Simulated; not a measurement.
# InGa2N3: further runs on a relaxed guess, part 3 of 3

Aim: for this structure of InGa2N3, compute bands, density of states and charges, tighten the relaxation, compute its phonons and get its elastic tensor.

DFT PBE, scalar-relativistic, plane waves, PAW. Earlier steps stand in the parts before.

## Step 5: Strained cells: the elastic tensor

Contents of input.yaml:

```yaml
crystal:
  lattice:
    - [5.0102379142, -2.8901780947, 0.0]
    - [5.0102379142, 2.8901780947, 0.0]
    - [0.0, 0.0, 5.398591192]
  atoms:
    - { symbol: In, position: [0.3253906175, 0.6746093825, 0.4898489794] }
    - { symbol: In, position: [0.6746093825, 0.3253906175, 0.9898489794] }
    - { symbol: Ga, position: [0.0070181782, 0.3338034998, 0.4925891066] }
    - { symbol: Ga, position: [0.6661965002, 0.9929818218, 0.4925891066] }
    - { symbol: Ga, position: [0.9929818218, 0.6661965002, 0.9925891066] }
    - { symbol: Ga, position: [0.3338034998, 0.0070181782, 0.9925891066] }
    - { symbol: "N", position: [0.0263514434, 0.3337060808, 0.8590261694] }
    - { symbol: "N", position: [0.6662939192, 0.9736485566, 0.8590261694] }
    - { symbol: "N", position: [0.9736485566, 0.6662939192, 0.3590261694] }
    - { symbol: "N", position: [0.3337060808, 0.0263514434, 0.3590261694] }
    - { symbol: "N", position: [0.307814239, 0.692185761, 0.8949214485] }
    - { symbol: "N", position: [0.692185761, 0.307814239, 0.3949214485] }
basis:
  ecutwfc: 420
kpoints:
  mp_grid: { grid: [6, 6, 6] }
hamiltonian:
  xc: pbe
scf:
  occupations: { method: fixed }
output:
  forces: true
  stress: true
  eigenvalues: true
  polarization: {}
elastic:
  mode: relaxed_ion
  stencil: two_point
```

On the command line:

```sh
$ dft run input.yaml --threads 1 --pin off --max-ram 2560MiB --backend cpu --events-out ev --progress --plain --runs-dir out
```

Standard output:

```text
Warning: RAYON_NUM_THREADS=1 ignored (pool sized by the plan → 1); use --threads N
Engine: dft, x86_64-unknown-linux-gnu
Pseudopotentials: kind: paw
Pseudopotential: In, paw, valence charge 13, recommended cutoff 420 eV (normal), In.paw
Pseudopotential: Ga, paw, valence charge 13, recommended cutoff 420 eV (normal), Ga.paw
Pseudopotential: N, paw, valence charge 5, recommended cutoff 420 eV (normal), N.paw
Functional definition: PBE
  parameter kappa = 0.804
  parameter beta = 0.06672455060314922
  exchange = pbe_x(kappa = kappa, mu = beta*pi^2/3)
  correlation = pbe_c(beta = beta)
Crystal: 12 atoms, lattice volume = 156.348 Å³
Basis set: ecut = 420 eV, 3031 PW (Γ), exchange–correlation on 80×80×80 points (8 copies of the dense FFT grid, shifted against one another)
Bands: 66, of which v1, the nominal top of the filled ones, is band 54 counted from 1 (53 counted from 0)
Symmetry: 4 space group operations
Space group: Cmc21 (ITA 36), of the structure as read, at distance tolerance 5.4e-5 Å
k-points: 52 of 216 (time reversal used)
Non-local potential: In, projectors of the file, l = 0: 2, l = 1: 2, l = 2: 2, l = 3: 2
Non-local potential: Ga, projectors of the file, l = 0: 2, l = 1: 2, l = 2: 3, l = 3: 1
Non-local potential: N, projectors of the file, l = 0: 2, l = 1: 2, l = 2: 1
PAW form: soft (Blöchl's): semilocal exchange-correlation on the pseudo side does not see the compensation charge
PAW one-centre angular grid: In, 590 points (default); XC on 64 Gauss nodes
PAW one-centre angular grid: Ga, 590 points (default); XC on 64 Gauss nodes
PAW one-centre angular grid: N, 110 points (default); XC on 64 Gauss nodes
Initial density: superposition of atomic densities (neutral atoms: chi_scale 0, normalization atom), corrected by the library's trained network
Initial wavefunctions: pseudopotential atomic-orbital guess
Functional: x = pbe(κ = 0.804, μ = 0.2195149727645171), c = pbe(β = 0.06672455060314922)
SCF iter   1: F=—  HF=-28634.762696 eV  |F-HF|=—  |Δ(HF+E_count)|=         —  Δρ=1.72e-3  dr2=3.84e-3  ethr=1.77e-3  ⟨swp⟩=5.0  Hψ=10475  notcnv=0  defer=515
preconditioner: auto → Resta (q_TF=auto, 2.565 Å⁻¹)  ε∞=4.8  [insulator: Δε(μ)=0.864 eV  Ē_g=15.749 eV  n_scr=46 (ndim 8)  ℏωp=30.9 eV  f_vac=0.010  ε∞_Penn≈4.8]
SCF iter   2: F=—  HF=-28634.762909 eV  |F-HF|=—  |Δ(HF+E_count)|=   2.13e-4  Δρ=7.21e-4  dr2=3.90e-4  ethr=3.56e-6  ⟨swp⟩=2.0  Hψ=6864  notcnv=0  defer=520
SCF iter   3: F=—  HF=-28634.763154 eV  |F-HF|=—  |Δ(HF+E_count)|=   2.45e-4  Δρ=3.10e-4  dr2=9.07e-5  ethr=3.62e-7  ⟨swp⟩=3.0  Hψ=6015  notcnv=0  defer=518
SCF iter   4: F=—  HF=-28634.763221 eV  |F-HF|=—  |Δ(HF+E_count)|=   6.67e-5  Δρ=9.70e-5  dr2=1.23e-5  ethr=8.40e-8  ⟨swp⟩=2.3  Hψ=5581  notcnv=0  defer=422
SCF iter   5: F=—  HF=-28634.763226 eV  |F-HF|=—  |Δ(HF+E_count)|=   5.09e-6  Δρ=3.40e-5  dr2=1.03e-6  ethr=1.14e-8  ⟨swp⟩=2.3  Hψ=5713  notcnv=0  defer=336
SCF iter   6: F=—  HF=-28634.763230 eV  |F-HF|=—  |Δ(HF+E_count)|=   3.94e-6  Δρ=8.40e-6  dr2=9.40e-8  ethr=9.56e-10  ⟨swp⟩=2.0  Hψ=5539  notcnv=0  defer=312
SCF iter   7: F=—  HF=-28634.763230 eV  |F-HF|=—  |Δ(HF+E_count)|=   1.46e-8  Δρ=4.07e-6  dr2=2.26e-8  ethr=8.71e-11  ⟨swp⟩=2.0  Hψ=5933  notcnv=0  defer=312
SCF iter   8: F=—  HF=-28634.763230 eV  |F-HF|=—  |Δ(HF+E_count)|=   1.11e-9  Δρ=1.12e-6  dr2=1.95e-9  ethr=2.09e-11  ⟨swp⟩=2.0  Hψ=5741  notcnv=0  defer=312
SCF iter   9: F=—  HF=-28634.763230 eV  |F-HF|=—  |Δ(HF+E_count)|=   1.99e-9  Δρ=2.35e-7  dr2=1.19e-10  ethr=1.81e-12  ⟨swp⟩=2.0  Hψ=5278  notcnv=0  defer=312
SCF iter  10: F=—  HF=-28634.763230 eV  |F-HF|=—  |Δ(HF+E_count)|=  1.27e-10  Δρ=6.49e-8  dr2=7.89e-12  ethr=1.10e-13 (applied; sched 1.00e-12)  ⟨swp⟩=2.0  Hψ=5918  notcnv=0  defer=312
SCF iter  11: F=—  HF=-28634.763230 eV  |F-HF|=—  |Δ(HF+E_count)|=    0.00e0  Δρ=3.44e-8  dr2=1.88e-12  ethr=7.31e-15 (applied; sched 1.00e-12)  ⟨swp⟩=2.0  Hψ=5929  notcnv=0  defer=312
SCF iter  12: F=-28634.763230 eV  HF=-28634.763230 eV  |F-HF|=1.09e-11  |Δ(HF+E_count)|=  3.64e-12  Δρ=8.80e-9  dr2=9.64e-14  ethr=1.00e-12  ⟨swp⟩=10.7  Hψ=19387  notcnv=0
SCF 1 converged in 12 iterations: F = -28634.763230 eV  dr2 = 9.64e-14
relax step   1: F+E_penalty+E_count = -28634.76322986 eV  Δ(F+E_penalty+E_count) = +0.000e0 eV  max|allowed force component| = 2.272e-4 eV/Å  Δτ_max = 0.0000 Å  (12 SCF iters, accepted)
Initial density: handed on by an earlier stage of this run
Initial wavefunctions: pseudopotential atomic-orbital guess (no wavefunctions were taken with the density)
iter 1 solved again at ethr=5.46e-8 eV; its pass at ethr=3.10e-3 eV (dr2=5.89e-5 eV) is discarded
SCF iter   1: F=—  HF=-28634.763239 eV  |F-HF|=—  |Δ(HF+E_count)|=         —  Δρ=8.74e-5  dr2=6.42e-6  ethr=5.46e-8  ⟨swp⟩=3.1  Hψ=19297  notcnv=0  defer=520
preconditioner: auto → Resta (q_TF=auto, 2.565 Å⁻¹)  ε∞=4.8  [insulator: Δε(μ)=0.875 eV  Ē_g=15.751 eV  n_scr=46 (ndim 8)  ℏωp=30.9 eV  f_vac=0.010  ε∞_Penn≈4.8]
SCF iter   2: F=—  HF=-28634.763230 eV  |F-HF|=—  |Δ(HF+E_count)|=   8.49e-6  Δρ=3.96e-5  dr2=1.19e-6  ethr=5.95e-9  ⟨swp⟩=2.7  Hψ=5936  notcnv=0  defer=504
SCF iter   3: F=—  HF=-28634.763230 eV  |F-HF|=—  |Δ(HF+E_count)|=   3.55e-7  Δρ=8.34e-6  dr2=1.40e-7  ethr=1.10e-9  ⟨swp⟩=2.0  Hψ=5878  notcnv=0  defer=504
SCF iter   4: F=—  HF=-28634.763230 eV  |F-HF|=—  |Δ(HF+E_count)|=   7.88e-9  Δρ=1.88e-6  dr2=4.55e-9  ethr=1.30e-10  ⟨swp⟩=2.0  Hψ=4012  notcnv=0  defer=504
SCF iter   5: F=—  HF=-28634.763230 eV  |F-HF|=—  |Δ(HF+E_count)|=   1.00e-8  Δρ=5.85e-7  dr2=4.27e-10  ethr=4.21e-12  ⟨swp⟩=2.0  Hψ=5933  notcnv=0  defer=505
SCF iter   6: F=—  HF=-28634.763230 eV  |F-HF|=—  |Δ(HF+E_count)|=  1.02e-10  Δρ=1.45e-7  dr2=4.49e-11  ethr=3.96e-13 (applied; sched 1.00e-12)  ⟨swp⟩=2.0  Hψ=5400  notcnv=0  defer=505
SCF iter   7: F=—  HF=-28634.763230 eV  |F-HF|=—  |Δ(HF+E_count)|=  7.28e-12  Δρ=1.03e-7  dr2=1.20e-11  ethr=4.16e-14 (applied; sched 1.00e-12)  ⟨swp⟩=2.0  Hψ=5932  notcnv=0  defer=505
SCF iter   8: F=—  HF=-28634.763230 eV  |F-HF|=—  |Δ(HF+E_count)|=  3.64e-12  Δρ=2.18e-8  dr2=6.42e-13  ethr=1.11e-14 (applied; sched 1.00e-12)  ⟨swp⟩=2.0  Hψ=5933  notcnv=0  defer=505
SCF iter   9: F=—  HF=-28634.763230 eV  |F-HF|=—  |Δ(HF+E_count)|=    0.00e0  Δρ=9.49e-9  dr2=1.32e-13  ethr=1.00e-12  ⟨swp⟩=4.0  Hψ=11487  notcnv=0
SCF iter  10: F=-28634.763230 eV  HF=-28634.763230 eV  |F-HF|=3.64e-12  |Δ(HF+E_count)|=  7.28e-12  Δρ=3.95e-9  dr2=2.43e-14  ethr=1.00e-12  ⟨swp⟩=4.0  Hψ=10149  notcnv=0
SCF 2 converged in 10 iterations: F = -28634.763230 eV  dr2 = 2.43e-14
relax step   2: F+E_penalty+E_count = -28634.76322987 eV  Δ(F+E_penalty+E_count) = -9.317e-9 eV  max|allowed force component| = 1.058e-4 eV/Å  Δτ_max = 0.0000 Å  (10 SCF iters, accepted)
Initial wavefunctions: those handed on with the density
iter 1 solved again at ethr=1.00e-12 eV; its pass at ethr=3.10e-3 eV (dr2=1.07e-9 eV) is discarded
SCF iter   1: F=—  HF=-28634.763244 eV  |F-HF|=—  |Δ(HF+E_count)|=         —  Δρ=1.36e-6  dr2=1.38e-9  ethr=1.00e-12  ⟨swp⟩=2.7  Hψ=12016  notcnv=0  defer=357
preconditioner: auto → Resta (q_TF=auto, 2.565 Å⁻¹)  ε∞=4.8  [insulator: Δε(μ)=0.874 eV  Ē_g=15.749 eV  n_scr=46 (ndim 8)  ℏωp=30.9 eV  f_vac=0.010  ε∞_Penn≈4.8]
SCF iter   2: F=—  HF=-28634.763230 eV  |F-HF|=—  |Δ(HF+E_count)|=   1.45e-5  Δρ=6.95e-7  dr2=5.18e-10  ethr=1.00e-12  ⟨swp⟩=3.0  Hψ=7972  notcnv=0  defer=357
SCF iter   3: F=—  HF=-28634.763230 eV  |F-HF|=—  |Δ(HF+E_count)|=  2.55e-11  Δρ=3.74e-7  dr2=1.05e-10  ethr=4.80e-13 (applied; sched 1.00e-12)  ⟨swp⟩=2.0  Hψ=3852  notcnv=0  defer=357
SCF iter   4: F=—  HF=-28634.763230 eV  |F-HF|=—  |Δ(HF+E_count)|=  2.55e-11  Δρ=7.75e-8  dr2=9.10e-12  ethr=9.72e-14 (applied; sched 1.00e-12)  ⟨swp⟩=2.9  Hψ=6157  notcnv=0  defer=357
SCF iter   5: F=—  HF=-28634.763230 eV  |F-HF|=—  |Δ(HF+E_count)|=  7.28e-12  Δρ=4.24e-8  dr2=1.19e-12  ethr=8.43e-15 (applied; sched 1.00e-12)  ⟨swp⟩=2.0  Hψ=4176  notcnv=0  defer=357
SCF iter   6: F=—  HF=-28634.763230 eV  |F-HF|=—  |Δ(HF+E_count)|=    0.00e0  Δρ=2.13e-8  dr2=3.51e-13  ethr=1.10e-15 (applied; sched 1.00e-12)  ⟨swp⟩=2.0  Hψ=4067  notcnv=0  defer=357
SCF iter   7: F=-28634.763230 eV  HF=-28634.763230 eV  |F-HF|=0.00e0  |Δ(HF+E_count)|=    0.00e0  Δρ=9.79e-9  dr2=5.31e-14  ethr=1.00e-12  ⟨swp⟩=2.0  Hψ=10507  notcnv=0
SCF 3 converged in 7 iterations: F = -28634.763230 eV  dr2 = 5.31e-14
relax step   3: F+E_penalty+E_count = -28634.76322987 eV  Δ(F+E_penalty+E_count) = -2.583e-9 eV  max|allowed force component| = 2.678e-5 eV/Å  Δτ_max = 0.0000 Å  (7 SCF iters, accepted)
[... from here on, the SCF cycles and remarks between the steps are left out ...]
relax step   1: F+E_penalty+E_count = -28634.76272232 eV  Δ(F+E_penalty+E_count) = +0.000e0 eV  max|allowed force component| = 1.795e-2 eV/Å  Δτ_max = 0.0000 Å  (15 SCF iters, accepted)
relax step   2: F+E_penalty+E_count = -28634.76279240 eV  Δ(F+E_penalty+E_count) = -7.008e-5 eV  max|allowed force component| = 1.046e-2 eV/Å  Δτ_max = 0.0007 Å  (10 SCF iters, accepted)
relax step   3: F+E_penalty+E_count = -28634.76282283 eV  Δ(F+E_penalty+E_count) = -3.044e-5 eV  max|allowed force component| = 2.516e-3 eV/Å  Δτ_max = 0.0008 Å  (10 SCF iters, accepted)
relax step   4: F+E_penalty+E_count = -28634.76282472 eV  Δ(F+E_penalty+E_count) = -1.891e-6 eV  max|allowed force component| = 5.742e-4 eV/Å  Δτ_max = 0.0003 Å  (9 SCF iters, accepted)
relax step   5: F+E_penalty+E_count = -28634.76282476 eV  Δ(F+E_penalty+E_count) = -3.770e-8 eV  max|allowed force component| = 4.776e-5 eV/Å  Δτ_max = 0.0000 Å  (8 SCF iters, accepted)
relax step   1: F+E_penalty+E_count = -28634.76265238 eV  Δ(F+E_penalty+E_count) = +0.000e0 eV  max|allowed force component| = 1.753e-2 eV/Å  Δτ_max = 0.0000 Å  (14 SCF iters, accepted)
relax step   2: F+E_penalty+E_count = -28634.76272044 eV  Δ(F+E_penalty+E_count) = -6.806e-5 eV  max|allowed force component| = 1.019e-2 eV/Å  Δτ_max = 0.0007 Å  (10 SCF iters, accepted)
relax step   3: F+E_penalty+E_count = -28634.76274991 eV  Δ(F+E_penalty+E_count) = -2.947e-5 eV  max|allowed force component| = 2.473e-3 eV/Å  Δτ_max = 0.0007 Å  (10 SCF iters, accepted)
relax step   4: F+E_penalty+E_count = -28634.76275171 eV  Δ(F+E_penalty+E_count) = -1.804e-6 eV  max|allowed force component| = 5.749e-4 eV/Å  Δτ_max = 0.0003 Å  (10 SCF iters, accepted)
relax step   5: F+E_penalty+E_count = -28634.76275175 eV  Δ(F+E_penalty+E_count) = -3.458e-8 eV  max|allowed force component| = 8.689e-5 eV/Å  Δτ_max = 0.0000 Å  (8 SCF iters, accepted)
relax step   6: F+E_penalty+E_count = -28634.76275175 eV  Δ(F+E_penalty+E_count) = -3.813e-9 eV  max|allowed force component| = 1.332e-5 eV/Å  Δτ_max = 0.0000 Å  (7 SCF iters, accepted)
relax step   1: F+E_penalty+E_count = -28634.76269913 eV  Δ(F+E_penalty+E_count) = +0.000e0 eV  max|allowed force component| = 1.814e-2 eV/Å  Δτ_max = 0.0000 Å  (13 SCF iters, accepted)
relax step   2: F+E_penalty+E_count = -28634.76276515 eV  Δ(F+E_penalty+E_count) = -6.601e-5 eV  max|allowed force component| = 1.064e-2 eV/Å  Δτ_max = 0.0009 Å  (10 SCF iters, accepted)
relax step   3: F+E_penalty+E_count = -28634.76279811 eV  Δ(F+E_penalty+E_count) = -3.296e-5 eV  max|allowed force component| = 1.540e-3 eV/Å  Δτ_max = 0.0007 Å  (10 SCF iters, accepted)
relax step   4: F+E_penalty+E_count = -28634.76279902 eV  Δ(F+E_penalty+E_count) = -9.115e-7 eV  max|allowed force component| = 4.611e-4 eV/Å  Δτ_max = 0.0002 Å  (9 SCF iters, accepted)
SCF iter   1: F=—  HF=-28634.762813 eV  |F-HF|=—  |Δ(HF+E_count)|=         —  Δρ=4.64e-6  dr2=1.58e-8  ethr=1.13e-10  ⟨swp⟩=5.1  Hψ=11441  notcnv=0  defer=307
SCF iter   2: F=—  HF=-28634.762799 eV  |F-HF|=—  |Δ(HF+E_count)|=   1.42e-5  Δρ=2.09e-6  dr2=2.75e-9  ethr=1.46e-11  ⟨swp⟩=2.0  Hψ=6657  notcnv=0  defer=307
SCF iter   3: F=—  HF=-28634.762799 eV  |F-HF|=—  |Δ(HF+E_count)|=  1.64e-10  Δρ=7.90e-7  dr2=5.47e-10  ethr=2.55e-12  ⟨swp⟩=2.8  Hψ=5922  notcnv=0  defer=307
SCF iter   4: F=—  HF=-28634.762799 eV  |F-HF|=—  |Δ(HF+E_count)|=  3.64e-11  Δρ=1.80e-7  dr2=7.53e-11  ethr=5.07e-13 (applied; sched 1.00e-12)  ⟨swp⟩=3.0  Hψ=5933  notcnv=0  defer=307
SCF iter   5: F=—  HF=-28634.762799 eV  |F-HF|=—  |Δ(HF+E_count)|=  1.09e-11  Δρ=7.19e-8  dr2=7.24e-12  ethr=6.97e-14 (applied; sched 1.00e-12)  ⟨swp⟩=2.0  Hψ=5292  notcnv=0  defer=307
SCF iter   6: F=—  HF=-28634.762799 eV  |F-HF|=—  |Δ(HF+E_count)|=  7.28e-12  Δρ=2.45e-8  dr2=6.74e-13  ethr=6.70e-15 (applied; sched 1.00e-12)  ⟨swp⟩=2.0  Hψ=5931  notcnv=0  defer=307
SCF iter   7: F=—  HF=-28634.762799 eV  |F-HF|=—  |Δ(HF+E_count)|=  1.09e-11  Δρ=1.01e-8  dr2=1.28e-13  ethr=1.00e-12  ⟨swp⟩=4.0  Hψ=12078  notcnv=0
SCF iter   8: F=-28634.762799 eV  HF=-28634.762799 eV  |F-HF|=1.09e-11  |Δ(HF+E_count)|=  1.09e-11  Δρ=3.67e-9  dr2=1.86e-14  ethr=1.00e-12  ⟨swp⟩=4.0  Hψ=10718  notcnv=0
SCF 22 converged in 8 iterations: F = -28634.762799 eV  dr2 = 1.86e-14
relax step   5: F+E_penalty+E_count = -28634.76279905 eV  Δ(F+E_penalty+E_count) = -3.083e-8 eV  max|allowed force component| = 6.381e-5 eV/Å  Δτ_max = 0.0000 Å  (8 SCF iters, accepted)
SCF iter   1: F=—  HF=-28634.762813 eV  |F-HF|=—  |Δ(HF+E_count)|=         —  Δρ=1.38e-6  dr2=1.22e-9  ethr=8.15e-12  ⟨swp⟩=5.1  Hψ=13650  notcnv=0  defer=307
SCF iter   2: F=—  HF=-28634.762799 eV  |F-HF|=—  |Δ(HF+E_count)|=   1.42e-5  Δρ=6.91e-7  dr2=4.42e-10  ethr=1.13e-12  ⟨swp⟩=3.0  Hψ=8314  notcnv=0  defer=307
SCF iter   3: F=—  HF=-28634.762799 eV  |F-HF|=—  |Δ(HF+E_count)|=  2.18e-11  Δρ=3.69e-7  dr2=7.31e-11  ethr=4.09e-13 (applied; sched 1.00e-12)  ⟨swp⟩=2.0  Hψ=3877  notcnv=0  defer=307
Step cancelled. What follows is not a result of the run: it is the report of the last solve that finished, which converged after 8 SCF iterations.
Free energy (F): -28634.762799 eV
Harris-Foulkes:  -28634.762799 eV  (|F-HF|=1.09e-11)
Internal energy: -28634.762799 eV  (E = F + TS)
E sigma→0 (E₀):  -28634.762799 eV
Fermi energy:    9.330218 eV
--- Per-component energies (eV) ---
  E_band       = -50.939975
  E_kinetic    = 1729.322642
  E_local      = -10542.109669  (includes V_loc(G=0)·N_el)
  E_nonlocal   = 2727.456600
  E_hartree    = 4661.089364
  E_xc         = -1061.703836
  E_vxc        = -882.768028  (∫ρ·V_xc dr)
  E_paw        = -17052.266653  (= ΣΔE_a)
  E_vpaw       = -2405.020682  (= ΣTr[D̂ρ^β])
  E_aug_tail   = 0.000439  (compensation charges beyond the density's cutoff)
  E_ewald      = -9096.551684
  E_smearing   = -0.000000  (= −TS)
  E_closure    = 0.000000  (closes the sum)
  Σ components = -28634.762799   (vs F -28634.762799, Δ=0.00e0)
--- Forces (eV/Å), atoms counted from 1 ---
  atom   1  In     0.00000000    -0.00002165     0.00002269
  atom   2  In    -0.00000000     0.00002165     0.00002269
  atom   3  Ga     0.00003582     0.00001791     0.00003414
  atom   4  Ga    -0.00003582     0.00001791     0.00003414
  atom   5  Ga    -0.00003582    -0.00001791     0.00003414
  atom   6  Ga     0.00003582    -0.00001791     0.00003414
  atom   7  N      0.00001186     0.00001277    -0.00001352
  atom   8  N     -0.00001186     0.00001277    -0.00001352
  atom   9  N     -0.00001186    -0.00001277    -0.00001352
  atom  10  N      0.00001186    -0.00001277    -0.00001352
  atom  11  N     -0.00000000    -0.00004059    -0.00006379
  atom  12  N      0.00000000     0.00004059    -0.00006379
  max |Σ_I F_I| component: 2.56e-7 eV/Å
End of that report.
Error: SIGTERM received: cancelled by the caller after 3 completed SCF iterations
```

It took 17 min on 1 thread of Intel Xeon Platinum 8488C (Sapphire Rapids), shared host.

The run hit its time limit, so its numbers aren't used.

## Step 6: Outcome

This closing draws on all 3 parts.

| quantity | value |
| --- | --- |
| gap | 0.87 eV, direct on the path |

It has a gap of 0.87 eV, with the valence top at Γ and the conduction bottom at Γ on the path. Of the projected weight, the top eV of the valence band is N 2p (88 %), and the lowest eV of the conduction band N 2s (30 %) and N 2p (28 %).
